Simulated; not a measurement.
# C4H8Br2: single points with varied inputs, part 2 of 2

Gaussian basis; the settings change from run to run.

## (7) wB97M-V/6-31G

File in.yaml:

```yaml
crystal:
  periodic: [false, false, false]
  atoms:
    - {symbol: C, position_ang: [-1.890165, -0.211353, -0.485577]}
    - {symbol: C, position_ang: [-0.660379, 0.204267, 0.282581]}
    - {symbol: Br, position_ang: [-0.812399, -0.433148, 2.138844]}
    - {symbol: C, position_ang: [0.620813, -0.313974, -0.333033]}
    - {symbol: C, position_ang: [1.897410, 0.138859, 0.329448]}
    - {symbol: Br, position_ang: [2.136401, 2.070640, 0.216737]}
    - {symbol: H, position_ang: [-2.797474, 0.168460, -0.016361]}
    - {symbol: H, position_ang: [-1.833819, 0.191659, -1.501784]}
    - {symbol: H, position_ang: [-1.965129, -1.298763, -0.550943]}
    - {symbol: H, position_ang: [-0.613321, 1.287671, 0.391440]}
    - {symbol: H, position_ang: [0.628548, -0.005631, -1.384710]}
    - {symbol: H, position_ang: [0.606746, -1.410315, -0.321628]}
    - {symbol: H, position_ang: [2.770964, -0.289495, -0.156103]}
    - {symbol: H, position_ang: [1.911805, -0.098873, 1.391100]}
basis:
  gaussian: {orbitals: 6-31G}
hamiltonian: {xc: {name: wB97M-V}}
```

Launch:

```
> dft run in.yaml --threads 2 --pin off --events-out ev --progress --plain --max-ram 32768MiB --backend cpu
```

What it wrote, cut to the lines that bear on the results:

```text
Functional definition: wB97M-V
  name "wB97M-V"
  cite "Mardirossian & Head-Gordon, J. Chem. Phys. 144, 214110 (2016) doi:10.1063/1.4952647"
  cite "Becke, J. Chem. Phys. 107, 8554 (1997) doi:10.1063/1.475007"
  cite "Vydrov & Van Voorhis, J. Chem. Phys. 133, 244103 (2010) doi:10.1063/1.3521275"
  # Of w^i u^j: cxij and so on, Table III.
[...]
  gx(w, u) = 1 - cx + cx01*u + cx10*w
  gss(w, u) = css00 + css04*u^4 + css10*w + css20*w^2 + css43*w^4*u^3
  gos(w, u) = cos00 + cos10*w + (cos20 + cos21*u)*w^2 + (cos60 + cos61*u)*w^6
[...]
      + integral(e_c_pw_mod_opposite_spin*gos(b97_w_opposite, b97_u_opposite)) + vv10(b, c)
1284 factors; integrals over basis functions are off by at most 5.0e-4 eV
367 factors; integrals over basis functions are off by at most 3.0e-6 eV
[...]
mean field -144340.51906523 eV, -5304.4162381293 hartree, gradient 2.7e-5 eV, S^2 0.000000; 0 other end points of the search recorded, 0 dependent functions left out
reference -144340.51910579 eV, -5304.4162396201 hartree; 51, 51 occupied and 59, 59 virtual orbitals, 1284 factors
Total energy: -144340.51910579 eV, -5304.4162396201 hartree
```

Wall time 10 s (2 threads of AMD EPYC 7R13, shared host).

## (8) PBEsol/def2-TZVPD

Set apart from the defaults: multiplicity 3, finite nuclei.

Edit in.yaml of step 7 so:

```diff
@@ -18,3 +18,5 @@
 basis:
-  gaussian: {orbitals: 6-31G}
-hamiltonian: {xc: {name: wB97M-V}}
+  gaussian: {orbitals: def2-TZVPD, nuclear_model: gaussian}
+magnetization: {spin_polarized: true, initial_magnetization: 2}
+hamiltonian: {xc: {name: PBEsol}}
+output: {forces: true}
```

Launch:

```
> dft run in.yaml --threads 2 --pin off --events-out ev --progress --plain --max-ram 32768MiB --backend cuda --devices 0, --max-vram 18GiB
```

What it wrote, cut to the lines that bear on the results:

```text
Functional definition: PBEsol
  name "PBEsol"
  cite "Perdew et al., Phys. Rev. Lett. 100, 136406 (2008) doi:10.1103/PhysRevLett.100.136406"
  cite "Perdew, Burke & Ernzerhof, Phys. Rev. Lett. 77, 3865 (1996) doi:10.1103/PhysRevLett.77.3865"
  parent pbesol
[...]
1944 factors; their error is unknown
[...]
mean field -144230.72549309 eV, -5300.3813987738 hartree, gradient 5.5e-6 eV, S^2 2.001945; 10 other end points of the search recorded, 0 dependent functions left out
[...]
reference -144230.72557306 eV, -5300.3814017130 hartree; 52, 50 occupied and 282, 284 virtual orbitals, 1944 factors
Total energy: -144230.72557306 eV, -5300.3814017130 hartree
Atom 0 at    -1.890165    -0.211353    -0.485577 Å, force     0.409743     0.519462     0.050019 eV/Å
Atom 1 at    -0.660379     0.204267     0.282581 Å, force     0.268285    -0.086112    -3.437989 eV/Å
[...]
Atom 4 at     1.897410     0.138859     0.329448 Å, force    -0.930115    -1.396193     0.027286 eV/Å
Atom 5 at     2.136401     2.070640     0.216737 Å, force     0.057964     1.585472    -0.249938 eV/Å
Atom 6 at    -2.797474     0.168460    -0.016361 Å, force    -0.415767     0.092840     0.167348 eV/Å
Atom 7 at    -1.833819     0.191659    -1.501784 Å, force    -0.136977     0.057447    -0.393353 eV/Å
Atom 8 at    -1.965129    -1.298763    -0.550943 Å, force    -0.017439    -0.389875     0.025520 eV/Å
Atom 9 at    -0.613321     1.287671     0.391440 Å, force     0.218127     0.924560     0.255198 eV/Å
Atom 10 at     0.628548    -0.005631    -1.384710 Å, force     0.002715    -0.011890    -0.389822 eV/Å
Atom 11 at     0.606746    -1.410315    -0.321628 Å, force     0.041581    -0.354238    -0.001036 eV/Å
Atom 12 at     2.770964    -0.289495    -0.156103 Å, force     0.498389    -0.214454    -0.152149 eV/Å
Atom 13 at     1.911805    -0.098873     1.391100 Å, force     0.068910    -0.056568     0.445674 eV/Å
Dipole moment:     0.022472    -0.176266    -0.468480 e Å
```

Run time: 36 s. Hardware: 1 × H100 (card shared with other runs) with 2 threads of AMD EPYC 7R13, shared host; peak host memory 1.1 GiB.

Largest force 3.757 eV/Å, dipole 2.41 D, ⟨S²⟩ 2.002.

## (9) revPBE0/def2-TZVPP

This run has D4 dispersion, relativity set to scalar.

Edit in.yaml of step 8 so:

```diff
@@ -18,5 +18,3 @@
 basis:
-  gaussian: {orbitals: def2-TZVPD, nuclear_model: gaussian}
-magnetization: {spin_polarized: true, initial_magnetization: 2}
-hamiltonian: {xc: {name: PBEsol}}
-output: {forces: true}
+  gaussian: {orbitals: def2-TZVPP}
+hamiltonian: {xc: {name: revPBE0}, dispersion: d4, pseudopotentials: {relativity: scalar}}
```

The command is unchanged.

What it wrote, cut to the lines that bear on the results:

```text
Functional definition: revPBE0
  name "revPBE0"
  cite "Zhang & Yang, Phys. Rev. Lett. 80, 890 (1998) doi:10.1103/PhysRevLett.80.890"
  cite "Adamo & Barone, J. Chem. Phys. 110, 6158 (1999) doi:10.1063/1.478522"
  cite "Perdew, Burke & Ernzerhof, Phys. Rev. Lett. 77, 3865 (1996) doi:10.1103/PhysRevLett.77.3865"
[...]
2018 factors; their error is unknown
[...]
mean field -145709.99761888 eV, -5354.7436467100 hartree, gradient 4.7e-5 eV, S^2 0.000000; 0 other end points of the search recorded, 0 dependent functions left out
reference -145709.99766039 eV, -5354.7436482356 hartree; 51, 51 occupied and 281, 281 virtual orbitals, 2018 factors
Total energy: -145710.85729469 eV, -5354.7752392135 hartree
Relativity: scalar
```

It took 6.5 s on 1 × H100 (card shared with other runs) with 2 threads of AMD EPYC 7R13, shared host; peak host memory 0.85 GiB.

## (10) HSE06/6-31G*

Set apart from the defaults: charge +1, multiplicity 2, atoms shaken by 0.08 Å, the search for lower states set to off.

File in.yaml:

```yaml
crystal:
  periodic: [false, false, false]
  atoms:
    - {symbol: C, position_ang: [-1.798465, -0.143779, -0.463400]}
    - {symbol: C, position_ang: [-0.541896, 0.233844, 0.293819]}
    - {symbol: Br, position_ang: [-0.847656, -0.312777, 2.179493]}
    - {symbol: C, position_ang: [0.465733, -0.295820, -0.264243]}
    - {symbol: C, position_ang: [1.929567, 0.042429, 0.336306]}
    - {symbol: Br, position_ang: [2.150593, 2.144911, 0.240144]}
    - {symbol: H, position_ang: [-2.779265, 0.216003, -0.109000]}
    - {symbol: H, position_ang: [-1.850962, 0.148625, -1.638187]}
    - {symbol: H, position_ang: [-2.120654, -1.208160, -0.504244]}
    - {symbol: H, position_ang: [-0.433076, 1.326280, 0.378665]}
    - {symbol: H, position_ang: [0.759041, 0.047347, -1.436406]}
    - {symbol: H, position_ang: [0.577957, -1.479083, -0.261415]}
    - {symbol: H, position_ang: [2.743292, -0.351774, -0.158765]}
    - {symbol: H, position_ang: [1.866552, -0.165380, 1.432935]}
basis:
  gaussian: {orbitals: "6-31G*"}
total_charge: 1
magnetization: {spin_polarized: true, initial_magnetization: 1}
hamiltonian: {xc: {name: HSE06}}
scf: {lower_state_search: off}
output: {forces: true}
```

Launch:

```
> dft run in.yaml --threads 2 --pin off --events-out ev --progress --plain --max-ram 32768MiB --backend cpu
```

What it wrote:

```text
Functional definition: HSE06
  name "HSE06"
  cite "Heyd, Scuseria & Ernzerhof, J. Chem. Phys. 118, 8207 (2003) doi:10.1063/1.1564060"
  cite "Krukau, Vydrov, Izmaylov & Scuseria, J. Chem. Phys. 125, 224106 (2006) doi:10.1063/1.2404663"
  cite "Heyd & Scuseria, J. Chem. Phys. 120, 7274 (2004) doi:10.1063/1.1668634"
  cite "Ernzerhof & Perdew, J. Chem. Phys. 109, 3313 (1998) doi:10.1063/1.476928"
  cite "Perdew, Burke & Ernzerhof, Phys. Rev. Lett. 77, 3865 (1996) doi:10.1103/PhysRevLett.77.3865"
  parent pbe
  parameter a = 0.25
  parameter omega = 0.11/bohr
  # The whole range is PBE's own exchange, as in plane waves. The composition of these papers is wPBEh.
  exchange = pbe_x - a*pbe_x_sr(omega) + a*exact_x_sr(omega)
  correlation = pbe_c
these checks for a lower state are left out or cut short: stability, starts, cluster_reference, orbital_swaps, neighbouring_geometries, increment
1493 factors; integrals over basis functions are off by at most 7.9e-4 eV
132 factors; integrals over basis functions are off by at most 2.6e-7 eV
mean field evaluation 1: about -144304.2095 eV, gradient 5.7e1 eV
mean field evaluation 2: about -144250.9847 eV, gradient 1.1e2 eV
mean field evaluation 4: about -144316.7738 eV, gradient 2.5e1 eV
mean field evaluation 8: about -144321.3034 eV, gradient 1.7e0 eV
mean field evaluation 16: about -144321.5205 eV, gradient 1.5e-1 eV
mean field -144321.52238843 eV, -5303.7181231336 hartree, gradient 2.9e-6 eV, S^2 0.752481; 0 other end points of the search recorded, 0 dependent functions left out
the calculation of the forces begins
reference -144321.52242054 eV, -5303.7181243134 hartree; 51, 50 occupied and 95, 96 virtual orbitals, 1493 factors
Total energy: -144321.52242054 eV, -5303.7181243134 hartree
Atom 0 at    -1.798465    -0.143779    -0.463400 Å, force    -3.539315    -0.419886    -2.878283 eV/Å
Atom 1 at    -0.541896     0.233844     0.293819 Å, force    -9.681271     5.399699     3.893069 eV/Å
Atom 2 at    -0.847656    -0.312777     2.179493 Å, force     0.015980    -0.174795     0.056303 eV/Å
Atom 3 at     0.465733    -0.295820    -0.264243 Å, force    14.485835    -6.462748    -7.517245 eV/Å
Atom 4 at     1.929567     0.042429     0.336306 Å, force    -3.766455     2.541196     1.815589 eV/Å
Atom 5 at     2.150593     2.144911     0.240144 Å, force     0.205007    -1.862827     0.128015 eV/Å
Atom 6 at    -2.779265     0.216003    -0.109000 Å, force     0.667721     0.908634     0.455759 eV/Å
Atom 7 at    -1.850962     0.148625    -1.638187 Å, force     0.889749    -0.279472     2.735325 eV/Å
Atom 8 at    -2.120654    -1.208160    -0.504244 Å, force     1.340813     0.006017     0.225323 eV/Å
Atom 9 at    -0.433076     1.326280     0.378665 Å, force    -0.457619    -0.146536     0.073585 eV/Å
Atom 10 at     0.759041     0.047347    -1.436406 Å, force    -1.840586    -0.963174     2.793077 eV/Å
Atom 11 at     0.577957    -1.479083    -0.261415 Å, force    -0.650151     2.093839    -0.217307 eV/Å
Atom 12 at     2.743292    -0.351774    -0.158765 Å, force     1.899426    -0.881009    -1.139375 eV/Å
Atom 13 at     1.866552    -0.165380     1.432935 Å, force     0.430867     0.241064    -0.423834 eV/Å
Dipole moment:     0.011615    -0.398487    -0.497991 e Å
Checks for a lower state left out: stability, starts, cluster_reference, orbital_swaps, neighbouring_geometries, increment
```

Run time: 11 s. Hardware: 2 threads of AMD EPYC 7R13, shared host.

Largest force 17.553 eV/Å, ⟨S²⟩ 0.752.

## (11) The runs in one table

| level | charge | multiplicity | geometry | functions | energy (eV) | time |
| --- | --- | --- | --- | --- | --- | --- |
| revPBE0/cc-pVTZ | 0 | 1 | relaxed, point charge | 318 | -144365.604 | 6 s |
| revPBE/ANO-RCC-VTZP | -1 | 2 | relaxed | 318 | -146112.472 | 17 s |
| B3LYP5/def2-TZVP | 0 | 1 | relaxed, point charge | 268 | -145712.134 | 9 s |
| SVWN5/def2-mTZVPP | 0 | 1 | scaled | 188 | -144136.316 | 2.6 s |
| revPBE0/aug-cc-pVTZ | 0 | 1 | relaxed | 486 | -144364.669 | 6 s |
| wB97M-V/6-31G | 0 | 1 | relaxed | 110 | -144340.519 | 10 s |
| PBEsol/def2-TZVPD | 0 | 3 | relaxed | 334 | -144230.726 | 36 s |
| revPBE0/def2-TZVPP | 0 | 1 | relaxed | 332 | -145710.857 | 6.5 s |
| HSE06/6-31G* | 1 | 2 | shaken | 146 | -144321.522 | 11 s |

## (12) Results

What follows sums up all 2 parts.

| quantity | value |
| --- | --- |
| runs | 9 |
| quickest | SVWN5/def2-mTZVPP, 2.6 s |
| slowest | PBEsol/def2-TZVPD, 36 s |
| spread of total energies, same state and geometry | 1370.3 eV |

In words: Run time spans a factor of 14, from SVWN5/def2-mTZVPP to PBEsol/def2-TZVPD. The jobs differ in tasks and options as well as level. The totals spread over 1370 eV; they can't be compared across methods or bases. Some of these runs are scalar-relativistic and others not, which shifts the totals of all-electron atoms past neon by several eV an atom and more; core potentials, where a basis has them, take the core out of the total altogether.
